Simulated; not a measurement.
# GaAs: H on a As site, part 2 of 4

What does H on a As site do to the electrons of GaAs (P6_3mc host)? The defect is relaxed in a supercell and its densities are compared with the perfect crystal's.

DFT PBE, scalar-relativistic, plane waves, PAW. Earlier steps stand in the parts before.

## Step 3: Relaxing the defect cell


input.yaml, as its differences from that of step 2:

```diff
@@ -6,3 +6,3 @@
   atoms:
-    - { symbol: Ga, position: [0.166659, 0.833325, 0.0] }
+    - { symbol: Ga, position: [0.1717286969, 0.8423059573, 0.0027560375], spin: 0.5 }
     - { symbol: Ga, position: [0.666659, 0.333325, 0.0] }
@@ -19,5 +19,5 @@
     - { symbol: Ga, position: [0.083325, 0.416659, 0.0] }
-    - { symbol: Ga, position: [0.583325, 0.916659, 0.0] }
+    - { symbol: Ga, position: [0.5877215321, 0.9203710477, 0.0028078374], spin: 0.5 }
     - { symbol: Ga, position: [0.749991, 0.583325, 0.833333] }
-    - { symbol: Ga, position: [0.249991, 0.083325, 0.833333] }
+    - { symbol: Ga, position: [0.2477176374, 0.080479751, 0.8326945312], spin: 0.5 }
     - { symbol: Ga, position: [0.416659, 0.749993, 0.666667] }
@@ -28,5 +28,5 @@
     - { symbol: Ga, position: [0.249991, 0.583325, 0.333333] }
-    - { symbol: Ga, position: [0.416659, 0.249993, 0.166667] }
+    - { symbol: Ga, position: [0.4094992423, 0.2462730372, 0.1635106547], spin: 0.5 }
     - { symbol: Ga, position: [0.916659, 0.749993, 0.166667] }
-    - { symbol: As, position: [0.353675, 0.020341, 0.0] }
+    - { symbol: H, position: [0.3525321718, 0.0164563914, 8.2739e-06], spin: 0.5 }
     - { symbol: As, position: [0.853675, 0.520341, 0.0] }
@@ -54,2 +54,4 @@
     - { symbol: As, position: [0.103675, 0.937009, 0.166667] }
+magnetization:
+  spin_polarized: true
 basis:
@@ -67,5 +69,10 @@
   stress: false
-  eigenvalues: true
+  eigenvalues: false
   bader: false
-  write_density: true
+  write_density: false
   volumetric_format: npy
+  populations: true
+relax:
+  adjacent_minimum: "off"
+  max_steps: 30
+  f_tol: 0.05
```

Started as:

```bash
$ dft run input.yaml --threads 8 --pin off --max-ram 16384MiB --backend cpu --events-out ev --progress --plain --runs-dir out
```

Output:

```text
settings of this run that can trade accuracy for cost: output.eigenvalues: false. Do not mix this run's numbers with those of runs without the same settings; the input reference describes each key
Warning: RAYON_NUM_THREADS=8 ignored (pool sized by the plan → 8); use --threads N
Engine: dft, aarch64-unknown-linux-gnu
[... 2 set-up lines as earlier in the session ...]
Pseudopotential: H, paw, valence charge 1, recommended cutoff 420 eV (normal), H.paw
[... 2 set-up lines as earlier in the session ...]
  parameter kappa = 0.804
  parameter beta = 0.06672455060314922
  exchange = pbe_x(kappa = kappa, mu = beta*pi^2/3)
  correlation = pbe_c(beta = beta)
Crystal: 48 atoms, lattice volume = 1091.611 Å³
Basis set: ecut = 420 eV, 21217 PW (Γ), exchange–correlation on 128×128×192 points (8 copies of the dense FFT grid, shifted against one another)
Bands: 397, of which v1, the nominal top of the filled ones, is band 329 counted from 1 (328 counted from 0)
Symmetry: 1 space group operations
Space group: P1 (ITA 1), of the structure as read, at distance tolerance 1.0e-4 Å
Magnetic group: BNS 1.1 (UNI 1), of the structure as read, at distance tolerance 1.0e-4 Å
k-points: 8
Non-local potential: Ga, projectors of the file, l = 0: 2, l = 1: 2, l = 2: 3, l = 3: 1
Non-local potential: H, projectors of the file, l = 0: 2, l = 1: 1
Non-local potential: As, projectors of the file, l = 0: 2, l = 1: 2, l = 2: 3, l = 3: 1
PAW form: soft (Blöchl's): semilocal exchange-correlation on the pseudo side does not see the compensation charge
PAW one-centre angular grid: Ga, 590 points (default); XC on 64 Gauss nodes
PAW one-centre angular grid: H, 110 points (default); XC on 64 Gauss nodes
PAW one-centre angular grid: As, 590 points (default); XC on 64 Gauss nodes
Starting moments: Σ|m| = 2.5 μB on 5 of 48 sites
Initial wavefunctions: pseudopotential atomic-orbital guess
Functional: x = pbe(κ = 0.804, μ = 0.2195149727645171), c = pbe(β = 0.06672455060314922)
iter 1 solved again at ethr=2.41e-3 eV; its pass at ethr=3.10e-3 eV (dr2=1.59e1 eV) is discarded
SCF iter   1: F=—  HF=-202514.581385 eV  |F-HF|=—  |Δ(HF+E_count)|=         —  Δρ=2.32e-2 (↑2.25e-2 ↓2.32e-2)  dr2=1.58e1  dr2_m=2.07e0  M=0.483 μB ∫|m|=0.547 μB  β_m=0.30  ethr=2.41e-3  ⟨swp⟩=1.1  Hψ=31896  notcnv=0
preconditioner: auto → Kerker (q_TF=auto, 2.508 Å⁻¹)  [metal: Δε(μ)=0.021 eV  Ē_g=14.014 eV  σ=0.050 eV  W_gap=0.23  n_scr=300 (ndim 8)  ℏωp=23.3 eV  f_vac=0.016  D(μ)=9.78/eV (n_scr^D=32)]
spin=Collinear: Kerker preconditioning applied to the charge; magnetization (m = ρ↑ − ρ↓) channel mixes plain (no charge-response kernel on spin).
SCF iter   2: F=—  HF=-202513.072673 eV  |F-HF|=—  |Δ(HF+E_count)|=    1.51e0  Δρ=1.77e-2 (↑1.67e-2 ↓1.77e-2)  dr2=9.40e0  dr2_m=1.04e0  M=0.428 μB ∫|m|=0.482 μB  β_m=0.30  ethr=2.41e-3  ⟨swp⟩=2.1  Hψ=7385  notcnv=0
SCF iter   3: F=—  HF=-202511.352846 eV  |F-HF|=—  |Δ(HF+E_count)|=    1.72e0  Δρ=7.96e-3 (↑7.74e-3 ↓7.96e-3)  dr2=6.34e-1  dr2_m=5.24e-1  M=0.371 μB ∫|m|=0.409 μB  β_m=0.30  ethr=1.43e-3  ⟨swp⟩=3.8  Hψ=11075  notcnv=0  defer=10
SCF iter   4: F=—  HF=-202511.294592 eV  |F-HF|=—  |Δ(HF+E_count)|=   5.83e-2  Δρ=5.95e-3 (↑5.95e-3 ↓5.22e-3)  dr2=2.58e-1  dr2_m=2.64e-1  M=0.331 μB ∫|m|=0.365 μB  β_m=0.30  ethr=9.64e-5  ⟨swp⟩=2.8  Hψ=12185  notcnv=0  defer=790
SCF iter   5: F=—  HF=-202511.389276 eV  |F-HF|=—  |Δ(HF+E_count)|=   9.47e-2  Δρ=4.03e-3 (↑4.03e-3 ↓3.69e-3)  dr2=7.51e-2  dr2_m=1.33e-1  M=0.302 μB ∫|m|=0.333 μB  β_m=0.30  ethr=3.93e-5  ⟨swp⟩=2.0  Hψ=6672  notcnv=0  defer=790
SCF iter   6: F=—  HF=-202511.425448 eV  |F-HF|=—  |Δ(HF+E_count)|=   3.62e-2  Δρ=2.89e-3 (↑2.51e-3 ↓2.89e-3)  dr2=1.79e-2  dr2_m=6.73e-2  M=0.281 μB ∫|m|=0.310 μB  β_m=0.30  ethr=1.14e-5  ⟨swp⟩=2.0  Hψ=8958  notcnv=0  defer=790
SCF iter   7: F=—  HF=-202511.445733 eV  |F-HF|=—  |Δ(HF+E_count)|=   2.03e-2  Δρ=1.93e-3 (↑1.82e-3 ↓1.93e-3)  dr2=2.26e-3  dr2_m=3.43e-2  M=0.263 μB ∫|m|=0.291 μB  β_m=0.30  ethr=2.72e-6  ⟨swp⟩=2.0  Hψ=10929  notcnv=0  defer=845
Mixer restart at iter 7: flushing history
spin-set hold released at iteration 7 (site moments contracting): the magnetisation degrees of freedom join the quasi-Newton model from the next iteration; the mixer history was flushed
SCF iter   8: F=—  HF=-202511.449695 eV  |F-HF|=—  |Δ(HF+E_count)|=   3.96e-3  Δρ=1.37e-3 (↑1.31e-3 ↓1.37e-3)  dr2=1.59e-3  dr2_m=1.76e-2  M=0.251 μB ∫|m|=0.278 μB  β_m=0.64  ethr=3.44e-7  ⟨swp⟩=2.0  Hψ=10903  notcnv=0  defer=897
SCF iter   9: F=—  HF=-202511.458011 eV  |F-HF|=—  |Δ(HF+E_count)|=   8.32e-3  Δρ=1.60e-4 (↑1.47e-4 ↓1.60e-4)  dr2=3.88e-4  dr2_m=1.91e-4  M=0.219 μB ∫|m|=0.245 μB  β_m=0.60  ethr=2.41e-7  ⟨swp⟩=2.8  Hψ=9462  notcnv=0  defer=952
SCF iter  10: F=—  HF=-202511.458336 eV  |F-HF|=—  |Δ(HF+E_count)|=   3.26e-4  Δρ=9.28e-5 (↑8.82e-5 ↓9.28e-5)  dr2=2.31e-4  dr2_m=5.78e-5  M=0.217 μB ∫|m|=0.244 μB  β_m=0.80  ethr=5.90e-8  ⟨swp⟩=2.0  Hψ=11086  notcnv=0  defer=952
SCF iter  11: F=—  HF=-202511.458746 eV  |F-HF|=—  |Δ(HF+E_count)|=   4.09e-4  Δρ=4.02e-5 (↑4.02e-5 ↓3.82e-5)  dr2=9.02e-5  dr2_m=3.69e-6  M=0.220 μB ∫|m|=0.250 μB  β_m=0.70  ethr=3.51e-8  ⟨swp⟩=2.0  Hψ=8834  notcnv=0  defer=952
SCF iter  12: F=—  HF=-202511.458797 eV  |F-HF|=—  |Δ(HF+E_count)|=   5.10e-5  Δρ=2.14e-5 (↑2.14e-5 ↓2.04e-5)  dr2=2.64e-5  dr2_m=2.70e-6  M=0.223 μB ∫|m|=0.256 μB  β_m=0.85  ethr=9.50e-9  ⟨swp⟩=3.0  Hψ=16949  notcnv=0
SCF iter  13: F=—  HF=-202511.458824 eV  |F-HF|=—  |Δ(HF+E_count)|=   2.78e-5  Δρ=1.56e-5 (↑1.54e-5 ↓1.56e-5)  dr2=7.56e-6  dr2_m=2.06e-6  M=0.231 μB ∫|m|=0.264 μB  β_m=0.93  ethr=4.01e-9  ⟨swp⟩=3.0  Hψ=15142  notcnv=0
SCF iter  14: F=—  HF=-202511.458840 eV  |F-HF|=—  |Δ(HF+E_count)|=   1.59e-5  Δρ=1.01e-5 (↑1.00e-5 ↓1.01e-5)  dr2=1.30e-6  dr2_m=9.56e-7  M=0.242 μB ∫|m|=0.277 μB  β_m=0.96  ethr=1.15e-9  ⟨swp⟩=3.0  Hψ=13270  notcnv=0
SCF iter  15: F=—  HF=-202511.458850 eV  |F-HF|=—  |Δ(HF+E_count)|=   9.61e-6  Δρ=8.08e-6 (↑8.08e-6 ↓7.90e-6)  dr2=5.87e-7  dr2_m=5.92e-7  M=0.251 μB ∫|m|=0.289 μB  β_m=0.98  ethr=1.97e-10  ⟨swp⟩=3.0  Hψ=14309  notcnv=0
SCF iter  16: F=—  HF=-202511.458854 eV  |F-HF|=—  |Δ(HF+E_count)|=   3.82e-6  Δρ=6.93e-6 (↑6.76e-6 ↓6.93e-6)  dr2=3.99e-7  dr2_m=4.24e-7  M=0.256 μB ∫|m|=0.294 μB  β_m=0.99  ethr=8.93e-11  ⟨swp⟩=3.0  Hψ=15344  notcnv=0
SCF iter  17: F=-202511.458861 eV  HF=-202511.458862 eV  |F-HF|=4.27e-7  |Δ(HF+E_count)|=   8.26e-6  Δρ=2.40e-6 (↑2.40e-6 ↓1.70e-6)  dr2=5.58e-7  dr2_m=2.43e-8  M=0.273 μB ∫|m|=0.316 μB  ethr=6.07e-11  ⟨swp⟩=3.6  Hψ=15121  notcnv=0
SCF 1 converged in 17 iterations: F = -202511.458861 eV  dr2 = 5.58e-7
relax step   1: F+E_penalty+E_count = -202511.45886147 eV  Δ(F+E_penalty+E_count) = +0.000e0 eV  max|allowed force component| = 6.463e-1 eV/Å  Δτ_max = 0.0000 Å  (17 SCF iters, dr2 threshold 6.25e-5 eV, accepted)
[... 23 lines left out ...]
relax step   2: F+E_penalty+E_count = -202511.87458341 eV  Δ(F+E_penalty+E_count) = -4.157e-1 eV  max|allowed force component| = 7.251e-1 eV/Å  Δτ_max = 0.1946 Å  (10 SCF iters, dr2 threshold 2.61e-5 eV, accepted)
[... 35 lines left out ...]
relax step   5: F+E_penalty+E_count = -202512.52784738 eV  Δ(F+E_penalty+E_count) = -2.433e-1 eV  max|allowed force component| = 7.975e-1 eV/Å  Δτ_max = 0.1954 Å  (6 SCF iters, dr2 threshold 1.00e-4 eV, accepted)
[... 57 lines left out ...]
relax step  10: F+E_penalty+E_count = -202512.71256029 eV  Δ(F+E_penalty+E_count) = -1.782e-7 eV  max|allowed force component| = 4.160e-2 eV/Å  Δτ_max = 0.0000 Å  (4 SCF iters, accepted)
SCF converged after 4 iterations
Magnetization: -0.0000 μB (329.0000 up, 329.0000 down)
Absolute magnetization: 0.0000 μB (∫|ρ↑−ρ↓|, with the PAW one-centre terms)
Spin contamination: 0.0000 ħ² per cell (⟨S²⟩ above its minimum at these occupations)
Per-site moments (μB) at R_I (Å): [(-4.5529592178132336e-10, 0.6435688268678551), (1.4879344071099604e-9, 0.9973381420159011), (1.6041376184976566e-8, 1.0067144239605312), (-3.453583628681692e-8, 1.0070691323904146), (2.564025971663552e-9, 1.0087496053334477), (-7.60758178624058e-9, 1.0109080546300682), (-1.3642796388289091e-9, 1.011622291499164), (-5.351363379294591e-10, 1.011626563011937), (-7.7734273002372e-9, 1.00860009045005), (6.733372079908488e-9, 1.0108055396282605), (-3.7768027344071536e-8, 1.0068103128681334), (2.2564569908476934e-8, 1.0067153495420564), (1.7583572168107757e-8, 1.008493647446556), (7.233965289032379e-7, 1.0227256638312483), (3.981559555224585e-8, 1.005476535645988), (-1.8285109507410053e-7, 1.0200169563174486), (-2.5088380900459175e-8, 1.0109001236881119), (-1.2456579960032979e-8, 1.016034627390594), (8.904903451437486e-10, 1.0161511947321453), (-2.251225276944705e-8, 1.0160663755965598), (-1.1422218757600642e-8, 1.0110058523668097), (-3.0605642159130586e-8, 1.0159897454289877), (-6.090853240978469e-7, 1.020377239158212), (3.291057601067354e-8, 1.004850587603911), (-1.7598761013838148e-7, 0.6435688268678551), (-6.957818538103608e-9, 0.9973381420159011), (-6.283690242848335e-8, 1.0099172316281597), (1.3512714648093092e-7, 1.0109001236881119), (-1.3598990385221361e-8, 1.014509161021779), (1.0146198212668737e-7, 1.0118823518241824), (2.159805403049505e-8, 1.0158494349857243), (1.0635653647744311e-8, 1.0158412296709503), (-1.0567683238659266e-8, 1.0144882814456144), (3.225893788503461e-8, 1.0119569646625273), (2.4947192620579903e-8, 1.0110058523668097), (-1.8590330236227552e-8, 1.0099505001208215), (1.1299200526289803e-8, 1.0068103128681334), (2.0948458361476764e-7, 1.0084823115272337), (2.3576942662950858e-8, 1.005476535645988), (-1.8271662401293338e-8, 1.0115591289813108), (-4.835804523845576e-9, 1.0087496053334477), (1.0400928538633997e-8, 1.0108389023008773), (7.821962357216918e-9, 1.0107195648725207), (1.188955657412998e-8, 1.0106743256758082), (1.2878658244690989e-9, 1.00860009045005), (8.339621945627116e-9, 1.0108763921329316), (-1.7083701758025875e-7, 1.0116740840007301), (1.3736590710915789e-8, 1.004850587603911)]
Free energy (F): -202512.712560 eV
Harris-Foulkes:  -202512.712560 eV  (|F-HF|=9.90e-10)
Internal energy: -202512.712382 eV  (E = F + TS)
E sigma→0 (E₀):  -202512.712471 eV
Entropy (-TS):   -0.000179 eV (-0.004 meV/atom)
Fermi energy:    7.931571 eV
--- Per-component energies (eV) ---
  E_band       = -7444.913839
  E_kinetic    = 5160.961201
  E_local      = -93350.979236  (includes V_loc(G=0)·N_el)
  E_nonlocal   = -5228.525807
  E_hartree    = 46867.536634
  E_xc         = -3484.923174
  E_vxc        = -3220.964257  (∫ρ·V_xc dr)
  E_paw        = -89946.573022  (= ΣΔE_a)
  E_vpaw       = -4540.473047  (= ΣTr[D̂ρ^β])
  E_aug_tail   = -0.003969  (compensation charges beyond the density's cutoff)
  E_ewald      = -62530.205009
  E_smearing   = -0.000179  (= −TS)
  E_closure    = 0.000000  (closes the sum)
  Σ components = -202512.712560   (vs F -202512.712560, Δ=0.00e0)
--- Forces (eV/Å), atoms counted from 1 ---
  atom   1  Ga     0.00171522    -0.00258550    -0.04160299
  atom   2  Ga     0.00600918    -0.00101972     0.00170359
  atom   3  Ga    -0.00482477    -0.00019452    -0.00245858
  atom   4  Ga     0.00729561    -0.00490537     0.00035158
  atom   5  Ga    -0.00519763    -0.00336910    -0.00451697
  atom   6  Ga    -0.00247009     0.00273660     0.00029880
  atom   7  Ga    -0.00010998     0.00031526     0.00057421
  atom   8  Ga    -0.00021557    -0.00056130     0.00027255
  atom   9  Ga     0.00081942     0.00503889    -0.00398109
  atom  10  Ga    -0.00359288     0.00206963    -0.00125146
  atom  11  Ga     0.00642100    -0.00330977     0.00211962
  atom  12  Ga    -0.00133006     0.00320671    -0.00463809
  atom  13  Ga    -0.00138201     0.00190005     0.00815111
  atom  14  Ga    -0.00778567     0.00585870     0.00453365
  atom  15  Ga     0.00016355    -0.00389062     0.00507748
  atom  16  Ga     0.00460734     0.00936953     0.00299130
  atom  17  Ga    -0.00010723    -0.00456891    -0.00598387
  atom  18  Ga    -0.00221104     0.00099558    -0.00025178
  atom  19  Ga     0.00152204     0.00132661    -0.00553382
  atom  20  Ga    -0.00148255    -0.00270043    -0.00431076
  atom  21  Ga     0.00516892     0.00301824    -0.00515317
  atom  22  Ga    -0.00365803     0.00156942    -0.00019299
  atom  23  Ga    -0.01602124    -0.01140816     0.00402468
  atom  24  Ga     0.00269841     0.00184157     0.00742461
  atom  25  H      0.00204280     0.00029298     0.03497023
  atom  26  As    -0.00168355     0.00057509    -0.00607931
  atom  27  As    -0.00073593     0.00039409     0.00506190
  atom  28  As     0.00847758     0.00327182     0.00360519
  atom  29  As    -0.00184357     0.00215666     0.00588758
  atom  30  As     0.00086617     0.00257608     0.00284213
  atom  31  As     0.00207625     0.00111036     0.00040420
  atom  32  As    -0.00040294    -0.00186227     0.00027392
  atom  33  As    -0.00318747     0.00042340     0.00582114
  atom  34  As     0.00000247    -0.00066964     0.00281614
  atom  35  As     0.00125421    -0.00842735     0.00325827
  atom  36  As     0.00035492     0.00017969     0.00570754
  atom  37  As    -0.00669632     0.00358352    -0.00844732
  atom  38  As     0.00458966    -0.00362982     0.00075845
  atom  39  As     0.00104374    -0.00300700    -0.00556548
  atom  40  As    -0.00162139     0.00243578    -0.00111246
  atom  41  As     0.00269729     0.00041868     0.00112487
  atom  42  As     0.00009547     0.00104361    -0.00149027
  atom  43  As     0.00178368     0.00165088     0.00005714
  atom  44  As    -0.00051101    -0.00193868    -0.00032268
  atom  45  As     0.00091544    -0.00214305     0.00105010
  atom  46  As    -0.00040871    -0.00084690    -0.00154938
  atom  47  As    -0.00008470     0.00064671    -0.00362205
  atom  48  As     0.00495403     0.00103021    -0.00310157
  max |Σ_I F_I| component: 1.00e-5 eV/Å
--- Relaxed structure (10 steps of the walk, 10 accepted, 0 SCFs on fresh bases) ---
  F+E_penalty+E_count = -202512.71256029 eV   max|allowed force component| = 4.160e-2 eV/Å
  atoms:
    - { symbol: Ga, position: [0.15943212896499542, 0.8304789597136748, 0.0005167042713287717] }
    - { symbol: Ga, position: [0.6768560060752986, 0.3426936687797634, 4.640645609219063e-6] }
    - { symbol: Ga, position: [0.835749652791824, 1.0007936643634787, 0.8332657882565105] }
    - { symbol: Ga, position: [0.3345161885021037, 0.5063930807153415, 0.8357291739867838] }
    - { symbol: Ga, position: [0.5030949400051934, 0.16631558248778508, 0.6668417827640465] }
    - { symbol: Ga, position: [1.0024086531130276, 0.667862876607381, 0.6686908975919328] }
    - { symbol: Ga, position: [0.1683567262014526, 0.3330020914273732, 0.5002701232659822] }
    - { symbol: Ga, position: [0.6680731787621366, 0.8327868559606015, 0.4996954815567642] }
    - { symbol: Ga, position: [0.8361283920382014, 0.49940643485494984, 0.3333196246328623] }
    - { symbol: Ga, position: [0.3335716215676689, 0.9991800787324823, 0.3314162636353122] }
    - { symbol: Ga, position: [0.49860770104842544, 0.6705018339253244, 0.16422489180705] }
    - { symbol: Ga, position: [1.002254864854753, 0.16746459986962453, 0.16674814098604668] }
    - { symbol: Ga, position: [0.0842255022815046, 0.4139577572137089, -8.63561637921284e-5] }
    - { symbol: Ga, position: [0.5549159300347253, 0.9575413495399373, -0.00036286188906832495] }
    - { symbol: Ga, position: [0.7432981707475677, 0.589776730625732, 0.8337816644682139] }
    - { symbol: Ga, position: [0.28339559072410714, 0.08789614618268213, 0.8571896782488566] }
    - { symbol: Ga, position: [0.41748298245178195, 0.7491510834282391, 0.6675702304377926] }
    - { symbol: Ga, position: [0.9246476467819731, 0.24842008160836634, 0.6710680624193915] }
    - { symbol: Ga, position: [0.08863849881881433, 0.9177286743180773, 0.504064054901135] }
    - { symbol: Ga, position: [0.584462629822678, 0.4136350715941733, 0.49584375600280833] }
    - { symbol: Ga, position: [0.7497061511341212, 0.0813756675832763, 0.3322607868198264] }
    - { symbol: Ga, position: [0.25346425616722135, 0.577285991390382, 0.32885683990338155] }
    - { symbol: Ga, position: [0.42576271567373725, 0.23077048225235364, 0.14283509867175267] }
    - { symbol: Ga, position: [0.9088761811677557, 0.7557033908540175, 0.1662582481770455] }
    - { symbol: H, position: [0.2751326619548677, -0.04715960747272449, 0.0018061131808075337] }
    - { symbol: As, position: [0.8592087545011016, 0.5274187565334071, -1.3442465282231808e-5] }
    - { symbol: As, position: [0.03537111796277792, 0.18050460136175317, 0.8387829916929093] }
    - { symbol: As, position: [0.5166740808683609, 0.7045766615494096, 0.8424441989865641] }
    - { symbol: As, position: [0.6895149511676635, 0.3538540660889279, 0.6673786460213564] }
    - { symbol: As, position: [0.19404760098979817, 0.8604216748240141, 0.6772417371641151] }
    - { symbol: As, position: [0.35535608168667276, 0.519449969322199, 0.49944259227523324] }
    - { symbol: As, position: [0.8559115294617603, 0.019960580070117945, 0.5004401622440686] }
    - { symbol: As, position: [0.02194113063507136, 0.6862825897100775, 0.33259544113453776] }
    - { symbol: As, position: [0.5166207047699307, 0.1830338052172725, 0.3226576560642542] }
    - { symbol: As, position: [0.6736897900803327, 0.8620566782230363, 0.15724899337259035] }
    - { symbol: As, position: [0.1962403900203199, 0.3416592231227794, 0.16109595583282063] }
    - { symbol: As, position: [0.2666919122991368, 0.6026995064901196, -3.021123955207483e-5] }
    - { symbol: As, position: [0.7728541209750517, 0.11004981648845674, -3.9744172812078427e-5] }
    - { symbol: As, position: [0.9328119792527065, 0.7689305600798637, 0.8325164472411242] }
    - { symbol: As, position: [0.4439362876005596, 0.27749297735247747, 0.8352514215217737] }
    - { symbol: As, position: [0.6051729561405335, 0.936397388749365, 0.6666282920107881] }
    - { symbol: As, position: [0.10606089273882224, 0.4372175684467378, 0.6674314830134821] }
    - { symbol: As, position: [0.2733915306377821, 0.10379710897932357, 0.500302588195492] }
    - { symbol: As, position: [0.77309207029266, 0.6036142754548903, 0.4998919673410805] }
    - { symbol: As, position: [0.9384069283842965, 0.2697053841912693, 0.3334118253717394] }
    - { symbol: As, position: [0.43852470786008163, 0.7697516278714136, 0.33255458601907395] }
    - { symbol: As, position: [0.6086246529667119, 0.4420975626873162, 0.16476192479377494] }
    - { symbol: As, position: [0.09968713752192904, 0.9363082552297708, 0.1679729937024862] }
--- Löwdin populations: 48 sites ---
  site symbol       q [e]    m [muB]
     0     Ga     12.9604     0.0000
     1     Ga     12.9491     0.0000
     2     Ga     12.9404     0.0000
     3     Ga     12.9408    -0.0000
     4     Ga     12.9434     0.0000
     5     Ga     12.9381    -0.0000
     6     Ga     12.9388    -0.0000
     7     Ga     12.9388    -0.0000
     8     Ga     12.9435    -0.0000
     9     Ga     12.9381     0.0000
    10     Ga     12.9409    -0.0000
    11     Ga     12.9404     0.0000
    12     Ga     12.9486     0.0000
    13     Ga     12.9663     0.0000
    14     Ga     12.9341     0.0000
    15     Ga     12.9387    -0.0000
    16     Ga     12.9482    -0.0000
    17     Ga     12.9320    -0.0000
    18     Ga     12.9338    -0.0000
    19     Ga     12.9337    -0.0000
    20     Ga     12.9482    -0.0000
    21     Ga     12.9318    -0.0000
    22     Ga     12.9356    -0.0000
    23     Ga     12.9342     0.0000
    24      H      1.0856    -0.0000
    25     As     15.0129    -0.0000
    26     As     15.0064    -0.0000
    27     As     15.0081     0.0000
    28     As     15.0120    -0.0000
    29     As     15.0096     0.0000
    30     As     15.0144     0.0000
    31     As     15.0145     0.0000
    32     As     15.0119    -0.0000
    33     As     15.0098     0.0000
    34     As     15.0085     0.0000
    35     As     15.0063     0.0000
    36     As     15.0179     0.0000
    37     As     15.0193     0.0000
    38     As     15.0169     0.0000
    39     As     15.0154    -0.0000
    40     As     15.0180    -0.0000
    41     As     15.0182     0.0000
    42     As     15.0165     0.0000
    43     As     15.0166     0.0000
    44     As     15.0179     0.0000
    45     As     15.0182     0.0000
    46     As     15.0153    -0.0000
    47     As     15.0172     0.0000
  spilling = 0.001512 (of n_electrons = 658.000000)
settings of this run that can trade accuracy for cost: output.eigenvalues: false. Do not mix this run's numbers with those of runs without the same settings; the input reference describes each key
```

Wall time 17 min (8 threads of Arm Neoverse V1, shared host); peak memory 12 GiB.

```
step  energy from step 1 (eV)  largest force component (eV/Å)
   1                    0.000                           0.646
   2                   -0.416                           0.725
   3                   -0.649                           1.052
   4                   -0.826                           1.104
   5                   -1.069                           0.797
   6                   -1.225                           0.105
   7                   -1.250                           0.101
   8                   -1.253                           0.105
   9                   -1.254                           0.042
  10                   -1.254                           0.042
```

(Part 2 of 4 ends here.)
